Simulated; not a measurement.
# Zr2Au: energies, forces and stress near the listed structure

How do energy, forces, pressure and gap of Zr2Au change under moves of single atoms, swapped elements, distortions that keep the symmetry? Each case is one self-consistent run.

Program: an electronic-structure code. Level of theory: DFT PBE, scalar-relativistic, plane waves, PAW. These are calculated values, not measurements.

1 further run of the same task is left out (set aside as unsound or not needed).

### Step 1. The structure to begin with

It takes space group I4/mmm (No. 139, tetragonal). The conventional cell has a = 3.272 Å, b = 3.272 Å, c = 11.500 Å, α = 90.00°, β = 90.00°, γ = 90.00°. Around Zr (site symmetry 4mm) lie 4 Au at 2.96 Å and 8 Zr at 3.10 to 3.27 Å. Around Au (site symmetry 4/mmm) lie 8 Zr at 2.96 Å and 4 Au at 3.27 Å.

Coordinates:

```cif
data_structure
_symmetry_space_group_name_H-M 'I4/mmm'
_symmetry_Int_Tables_number 139
_cell_length_a 3.2720
_cell_length_b 3.2720
_cell_length_c 11.5000
_cell_angle_alpha 90.000
_cell_angle_beta 90.000
_cell_angle_gamma 90.000
_cell_volume 123.12
loop_
_atom_site_label
_atom_site_type_symbol
_atom_site_symmetry_multiplicity
_atom_site_Wyckoff_symbol
_atom_site_fract_x
_atom_site_fract_y
_atom_site_fract_z
_atom_site_occupancy
Zr1 Zr 4 e 0.00000 0.00000 0.34000 1
Au1 Au 2 a 0.00000 0.00000 0.00000 1
```

The structure comes from the Crystallography Open Database.

### Step 2. One element swapped, cell strained: Au → W, first probe

What differs from the listed cell: W takes all sites of Au, and lengths are scaled by 1.032 as a first guess of the size; strain xx, yy, zz, yz, xz, xy = +1.3, +1.3, +1.3, +0.0, +0.0, +0.0 %.

The input, input.yaml:

```yaml
crystal:
  lattice:
    - [-1.7101265541, 1.7101265541, 6.0105303704]
    - [1.7101265541, -1.7101265541, 6.0105303704]
    - [1.7101265541, 1.7101265541, -6.0105303704]
  atoms:
    - { symbol: Zr, position: [0.34, 0.34, 0.0] }
    - { symbol: Zr, position: [0.66, 0.66, 0.0] }
    - { symbol: W, position: [0.0, 0.0, 0.0] }
basis:
  ecutwfc: 420
kpoints:
  mp_grid: { grid: [8, 8, 8] }
hamiltonian:
  xc: pbe
scf:
  occupations: { method: gaussian, width: 0.1 }
output:
  forces: true
  stress: true
  eigenvalues: true
```

The program printed, cut to the lines that bear on the results:

```text
Warning: RAYON_NUM_THREADS=1 ignored (pool sized by the plan → 1); use --threads N
[...]
Pseudopotentials: kind: paw
Pseudopotential: Zr, paw, valence charge 12, recommended cutoff 420 eV (normal), Zr.paw
Pseudopotential: W, paw, valence charge 14, recommended cutoff 420 eV (normal), W.paw
Functional definition: PBE
[...]
Crystal: 3 atoms, lattice volume = 70.312 Å³
Basis set: ecut = 420 eV, 1381 PW (Γ), FFT grids on a1+a3, a2+a3, a3, exchange–correlation on 48×48×90 points (8 copies of the dense FFT grid, shifted against one another)
Bands: 23, of which v1, the nominal top of the filled ones, is band 19 counted from 1 (18 counted from 0)
Symmetry: 16 space group operations
Space group: I4/mmm (ITA 139), of the structure as read, at distance tolerance 4.1e-5 Å
k-points: 59 of 512
[...]
SCF iter   1: F=—  HF=-18751.206597 eV  |F-HF|=—  |Δ(HF+E_count)|=         —  Δρ=6.66e-3  dr2=4.58e-2  ethr=1.77e-3  ⟨swp⟩=4.0  Hψ=4792  notcnv=0
[...]
SCF iter   6: F=-18751.201879 eV  HF=-18751.201879 eV  |F-HF|=7.02e-10  |Δ(HF+E_count)|=   2.84e-8  Δρ=3.34e-6  dr2=6.57e-9  ethr=2.63e-10  ⟨swp⟩=4.9  Hψ=5194  notcnv=0
[...]
SCF converged after 6 iterations
Free energy (F): -18751.201879 eV
[...]
E sigma→0 (E₀):  -18751.183113 eV
Entropy (-TS):   -0.037533 eV (-12.511 meV/atom)
Fermi energy:    13.619522 eV
[...]
--- Forces (eV/Å), atoms counted from 1 ---
  atom   1  Zr    -0.00000000     0.00000000     1.57470916
  atom   2  Zr     0.00000000     0.00000000    -1.57470916
  atom   3  W      0.00000000    -0.00000000     0.00000000
[...]
--- Stress (GPa, compression-positive) ---
      -13.585254       0.000000       0.000000
        0.000000     -13.585254       0.000000
        0.000000      -0.000000     -20.066896
  P = ⅓ Tr σ = -15.7458 GPa (-157.458 kbar)
--- Band table (eV; the first three rows and the last of 59) ---
  k-point 0: bands = ["-60.0140", "-34.8850", "-34.8032", "-24.2004", "-24.1369", "-24.1369", "-13.0990", "-12.8079", "-12.8079", "-12.7042", "-12.6275", "-12.6275", "7.5957", "11.0145", "11.3697", "11.5520", "12.5043", "13.8330", "13.8330", "14.8652", "15.2535", "15.7296", "16.1832"]
[...]
```

It took 4.7 s on 1 thread of an Arm CPU, shared host; peak memory 0.37 GiB.

### Step 3. Substitution of an element, cell strained: Au → W

input.yaml: that of step 2 with these lines changed.

```diff
@@ -12,3 +12,3 @@
 kpoints:
-  mp_grid: { grid: [8, 8, 8] }
+  mp_grid: { grid: [18, 18, 18] }
 hamiltonian:
```

The program printed, cut to the lines that bear on the results:

```text
Warning: RAYON_NUM_THREADS=1 ignored (pool sized by the plan → 1); use --threads N
[...]
Pseudopotentials: kind: paw
Pseudopotential: Zr, paw, valence charge 12, recommended cutoff 420 eV (normal), Zr.paw
Pseudopotential: W, paw, valence charge 14, recommended cutoff 420 eV (normal), W.paw
Functional definition: PBE
[...]
Crystal: 3 atoms, lattice volume = 70.312 Å³
Basis set: ecut = 420 eV, 1381 PW (Γ), FFT grids on a1+a3, a2+a3, a3, exchange–correlation on 48×48×90 points (8 copies of the dense FFT grid, shifted against one another)
Bands: 23, of which v1, the nominal top of the filled ones, is band 19 counted from 1 (18 counted from 0)
Symmetry: 16 space group operations
Space group: I4/mmm (ITA 139), of the structure as read, at distance tolerance 4.1e-5 Å
k-points: 480 of 5832
[...]
SCF iter   1: F=—  HF=-18751.208871 eV  |F-HF|=—  |Δ(HF+E_count)|=         —  Δρ=6.41e-3  dr2=4.75e-2  ethr=1.77e-3  ⟨swp⟩=4.0  Hψ=38841  notcnv=0
[...]
SCF iter   6: F=-18751.204670 eV  HF=-18751.204670 eV  |F-HF|=7.24e-10  |Δ(HF+E_count)|=   3.01e-8  Δρ=3.13e-6  dr2=5.36e-9  ethr=2.63e-10  ⟨swp⟩=5.0  Hψ=42127  notcnv=0
[...]
SCF converged after 6 iterations
Free energy (F): -18751.204670 eV
[...]
E sigma→0 (E₀):  -18751.186973 eV
Entropy (-TS):   -0.035395 eV (-11.798 meV/atom)
Fermi energy:    13.624979 eV
[...]
--- Forces (eV/Å), atoms counted from 1 ---
  atom   1  Zr    -0.00000000    -0.00000000     1.56636029
  atom   2  Zr     0.00000000    -0.00000000    -1.56636029
  atom   3  W      0.00000000    -0.00000000    -0.00000000
[...]
--- Stress (GPa, compression-positive) ---
      -13.625187      -0.000000       0.000000
       -0.000000     -13.625187      -0.000000
        0.000000       0.000000     -19.817247
  P = ⅓ Tr σ = -15.6892 GPa (-156.892 kbar)
--- Band table (eV; the first three rows and the last of 480) ---
[... band rows left out ...]
[...]
```

Wall time 36 s (1 thread of an Arm CPU, shared host); peak memory 0.79 GiB.

### Step 4. One atom moved

Against the listed cell: atom 3 (Au) moved by 0.04 Å.

The input, input.yaml:

```yaml
crystal:
  lattice:
    - [-1.636, 1.636, 5.75]
    - [1.636, -1.636, 5.75]
    - [1.636, 1.636, -5.75]
  atoms:
    - { symbol: Zr, position: [0.34, 0.34, 0.0] }
    - { symbol: Zr, position: [0.66, 0.66, 0.0] }
    - { symbol: Au, position: [0.0137530562, 0.0, 0.0137530562] }
basis:
  ecutwfc: 420
kpoints:
  mp_grid: { grid: [16, 16, 16] }
hamiltonian:
  xc: pbe
scf:
  occupations: { method: gaussian, width: 0.1 }
output:
  forces: true
  stress: true
  eigenvalues: true
```

The program printed, cut to the lines that bear on the results:

```text
Warning: RAYON_NUM_THREADS=1 ignored (pool sized by the plan → 1); use --threads N
[...]
Pseudopotentials: kind: paw
Pseudopotential: Zr, paw, valence charge 12, recommended cutoff 420 eV (normal), Zr.paw
Pseudopotential: Au, paw, valence charge 19, recommended cutoff 420 eV (normal), Au.paw
Functional definition: PBE
[...]
Crystal: 3 atoms, lattice volume = 61.559 Å³
Basis set: ecut = 420 eV, 1215 PW (Γ), FFT grids on a1+a3, a2+a3, a3, exchange–correlation on 48×48×90 points (8 copies of the dense FFT grid, shifted against one another)
Bands: 26, of which v1, the nominal top of the filled ones, is band 22 counted from 1 (21 counted from 0)
Symmetry: 4 space group operations
Space group: Imm2 (ITA 44), of the structure as read, at distance tolerance 3.9e-5 Å
k-points: 621 of 4096 (time reversal used)
[...]
SCF iter   1: F=—  HF=-21518.255317 eV  |F-HF|=—  |Δ(HF+E_count)|=         —  Δρ=4.82e-3  dr2=1.21e-2  ethr=1.77e-3  ⟨swp⟩=3.9  Hψ=55153  notcnv=0
[...]
SCF iter   6: F=-21518.257034 eV  HF=-21518.257034 eV  |F-HF|=3.15e-8  |Δ(HF+E_count)|=   8.31e-9  Δρ=8.03e-6  dr2=4.75e-8  ethr=2.33e-10  ⟨swp⟩=5.4  Hψ=59655  notcnv=0
[...]
SCF converged after 6 iterations
Free energy (F): -21518.257034 eV
[...]
E sigma→0 (E₀):  -21518.253528 eV
Entropy (-TS):   -0.007011 eV (-2.337 meV/atom)
Fermi energy:    16.639784 eV
[...]
--- Forces (eV/Å), atoms counted from 1 ---
  atom   1  Zr     0.00000000     0.08399337    -0.08267393
  atom   2  Zr     0.00000000     0.08399337     0.08267393
  atom   3  Au     0.00000000    -0.16796024     0.00000000
[...]
--- Stress (GPa, compression-positive) ---
        4.982190       0.000000       0.000000
        0.000000       4.961387       0.000000
        0.000000       0.000000       5.199675
  P = ⅓ Tr σ = 5.0478 GPa (50.478 kbar)
--- Band table (eV; the first three rows and the last of 621) ---
[... band rows left out ...]
[...]
```

Wall time 71 s (1 thread of an Arm CPU, shared host); peak memory 0.95 GiB.

Sizes of the forces (eV/Å): Zr1 0.12, Zr2 0.12, Au3 0.17.

### Step 5. A change within the space group

What differs from the listed cell: strain xx, yy, zz, yz, xz, xy = +5.0, +5.0, +2.0, +0.0, +0.0, +0.0 %; atoms moved by 0.03 Å root mean square, at most 0.04 Å.

The input, input.yaml:

```yaml
crystal:
  lattice:
    - [-1.71832352, 1.71832352, 5.86684]
    - [1.71832352, -1.71832352, 5.86684]
    - [1.71832352, 1.71832352, -5.86684]
  atoms:
    - { symbol: Zr, position: [0.3431949866, 0.3431949866, 0.0] }
    - { symbol: Zr, position: [0.6568050134, 0.6568050134, 0.0] }
    - { symbol: Au, position: [0.0, 0.0, 0.0] }
basis:
  ecutwfc: 420
kpoints:
  mp_grid: { grid: [18, 18, 18] }
hamiltonian:
  xc: pbe
scf:
  occupations: { method: gaussian, width: 0.1 }
output:
  forces: true
  stress: true
  eigenvalues: true
```

The program printed, cut to the lines that bear on the results:

```text
Warning: RAYON_NUM_THREADS=1 ignored (pool sized by the plan → 1); use --threads N
[...]
Pseudopotentials: kind: paw
Pseudopotential: Zr, paw, valence charge 12, recommended cutoff 420 eV (normal), Zr.paw
Pseudopotential: Au, paw, valence charge 19, recommended cutoff 420 eV (normal), Au.paw
Functional definition: PBE
[...]
Crystal: 3 atoms, lattice volume = 69.291 Å³
Basis set: ecut = 420 eV, 1371 PW (Γ), FFT grids on a1+a3, a2+a3, a3, exchange–correlation on 48×48×90 points (8 copies of the dense FFT grid, shifted against one another)
Bands: 26, of which v1, the nominal top of the filled ones, is band 22 counted from 1 (21 counted from 0)
Symmetry: 16 space group operations
Space group: I4/mmm (ITA 139), of the structure as read, at distance tolerance 4.1e-5 Å
k-points: 480 of 5832
[...]
SCF iter   1: F=—  HF=-21518.124418 eV  |F-HF|=—  |Δ(HF+E_count)|=         —  Δρ=4.33e-3  dr2=7.14e-3  ethr=1.77e-3  ⟨swp⟩=3.6  Hψ=42362  notcnv=0
[...]
SCF iter   6: F=-21518.126670 eV  HF=-21518.126670 eV  |F-HF|=6.94e-9  |Δ(HF+E_count)|=   3.89e-7  Δρ=1.14e-5  dr2=7.52e-8  ethr=2.33e-10  ⟨swp⟩=3.5  Hψ=49878  notcnv=0
[...]
SCF converged after 6 iterations
Free energy (F): -21518.126670 eV
[...]
E sigma→0 (E₀):  -21518.122708 eV
Entropy (-TS):   -0.007925 eV (-2.642 meV/atom)
Fermi energy:    14.420655 eV
[...]
--- Forces (eV/Å), atoms counted from 1 ---
  atom   1  Zr    -0.00000000     0.00000000    -0.43645580
  atom   2  Zr     0.00000000     0.00000000     0.43645580
  atom   3  Au    -0.00000000     0.00000000    -0.00000000
[...]
--- Stress (GPa, compression-positive) ---
       -8.506524       0.000000       0.000000
        0.000000      -8.506524      -0.000000
       -0.000000       0.000000      -7.302137
  P = ⅓ Tr σ = -8.1051 GPa (-81.051 kbar)
--- Band table (eV; the first three rows and the last of 480) ---
[... band rows left out ...]
[...]
```

Run time: 39 s. Hardware: 1 thread of an Arm CPU, shared host; peak memory 0.82 GiB.

### Step 6. A change within the space group

Against the listed cell: strain xx, yy, zz, yz, xz, xy = +5.7, +5.7, -0.3, +0.0, +0.0, +0.0 %; atoms moved by 0.15 Å root mean square, at most 0.18 Å.

The input, input.yaml:

```yaml
crystal:
  lattice:
    - [-1.73005364, 1.73005364, 5.7355675]
    - [1.73005364, -1.73005364, 5.7355675]
    - [1.73005364, 1.73005364, -5.7355675]
  atoms:
    - { symbol: Zr, position: [0.3559749331, 0.3559749331, 0.0] }
    - { symbol: Zr, position: [0.6440250669, 0.6440250669, 0.0] }
    - { symbol: Au, position: [0.0, 0.0, 0.0] }
basis:
  ecutwfc: 420
kpoints:
  mp_grid: { grid: [18, 18, 18] }
hamiltonian:
  xc: pbe
scf:
  occupations: { method: gaussian, width: 0.1 }
output:
  forces: true
  stress: true
  eigenvalues: true
  populations: true
```

The program printed, cut to the lines that bear on the results:

```text
Warning: RAYON_NUM_THREADS=1 ignored (pool sized by the plan → 1); use --threads N
[...]
Pseudopotentials: kind: paw
Pseudopotential: Zr, paw, valence charge 12, recommended cutoff 420 eV (normal), Zr.paw
Pseudopotential: Au, paw, valence charge 19, recommended cutoff 420 eV (normal), Au.paw
Functional definition: PBE
[...]
Crystal: 3 atoms, lattice volume = 68.668 Å³
Basis set: ecut = 420 eV, 1331 PW (Γ), FFT grids on a1+a3, a2+a3, a3, exchange–correlation on 48×48×90 points (8 copies of the dense FFT grid, shifted against one another)
Bands: 26, of which v1, the nominal top of the filled ones, is band 22 counted from 1 (21 counted from 0)
Symmetry: 16 space group operations
Space group: I4/mmm (ITA 139), of the structure as read, at distance tolerance 4.1e-5 Å
k-points: 480 of 5832
[...]
SCF converged after 6 iterations
Free energy (F): -21517.802186 eV
[...]
E sigma→0 (E₀):  -21517.795622 eV
Entropy (-TS):   -0.013128 eV (-4.376 meV/atom)
Fermi energy:    14.564344 eV
[...]
--- Forces (eV/Å), atoms counted from 1 ---
  atom   1  Zr     0.00000000    -0.00000000    -1.78170729
  atom   2  Zr     0.00000000    -0.00000000     1.78170729
  atom   3  Au    -0.00000000     0.00000000     0.00000000
[...]
--- Stress (GPa, compression-positive) ---
       -5.517809       0.000000       0.000000
        0.000000      -5.517809      -0.000000
        0.000000       0.000000      -4.474096
  P = ⅓ Tr σ = -5.1699 GPa (-51.699 kbar)
--- Band table (eV; the first three rows and the last of 480) ---
[... band rows left out ...]
[...]
--- Löwdin populations: 3 sites ---
  site symbol       q [e]
     0     Zr     11.9728
     1     Zr     11.9728
     2     Au     18.6585
  spilling = 0.009206 (of n_electrons = 43.000000)
```

It took 47 s on 1 thread of an Arm CPU, shared host; peak memory 0.79 GiB.

Per atom:

```csv
atom,Löwdin electrons
Zr1,11.97
Zr2,11.97
Au3,18.66
```

The Löwdin counts miss 0.40 of the 43 electrons, which the atomic orbitals do not span, so they are no charges.

### Step 7. Results

```
step                                               case  energy (meV/atom)  pressure (GPa)  largest force (eV/Å)  gap on the mesh (eV)
   3  substitution of an element, cell strained: Au → W                n/a           -15.7                  1.57                  0.00
   4                                     one atom moved               +0.0             5.0                  0.17                  0.00
   5                    a change within the space group             +43.6*            -8.1                  0.44                  0.00
   6                    a change within the space group            +152.6*            -5.2                  1.78                  0.00
```

Energies are counted from step 4, with the smearing taken to zero; a star marks another k mesh, which can shift energies by itself, so starred rows don't rank against the others. Other atoms or functionals have another zero of energy (n/a). A gap of 0.00 means none on the mesh at this level.

**Reading.** Among the distorted cells of the listed formula and level the largest force, 1.78 eV/Å, comes in step 6, shared by 2 atoms. The distorted cells of the listed formula and level show no gap on the mesh. Spin-orbit coupling is left out for Au, W.
